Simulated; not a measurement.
# BaS3: a trial structure relaxed, part 2 of 2

Aim: relax BaS3 from this start, structure listed in a database for this formula (P-42_1m, No. 113), and see where it ends.

DFT PBE, scalar-relativistic, plane waves, PAW. The steps go on from the part before.

### 5 Results

The summary covers parts 1 to 2. Changes of volume or cell count from the first structure of part 1.

Formation energies count from the elements, computed with the same settings in runs not shown here.

| quantity | value |
| --- | --- |
| cell | a = 6.957 Å, b = 6.957 Å, c = 4.214 Å, α = 90.00°, β = 90.00°, γ = 90.00° |
| space group | P-42_1m (No. 113) |
| volume | 25.50 Å³/atom |
| gap on the mesh | 1.42 eV |
| formation energy from the elements | -1.089 eV/atom |

What this shows: The space group stayed P-42_1m, and from the first guess the volume went from 25.47 to 25.50 Å³/atom. With -1.09 eV/atom it lies under the elements, which doesn't yet make it stable against other compounds of them.

The gaps are Kohn-Sham values of a semilocal functional, not quasiparticle or optical gaps. Such gaps usually fall short of the measured ones.

Time and hardware: 3 timed runs behind this (inputs of 8 atoms) took 4.8 to 37 s of wall time each, on one thread of Intel Xeon 6975P-C (Granite Rapids). For example: PBE single point, 4.8 s; PBE cell relaxation, 37 s. This isn't a like-for-like benchmark. The hosts were shared with other jobs. The program was a development build.
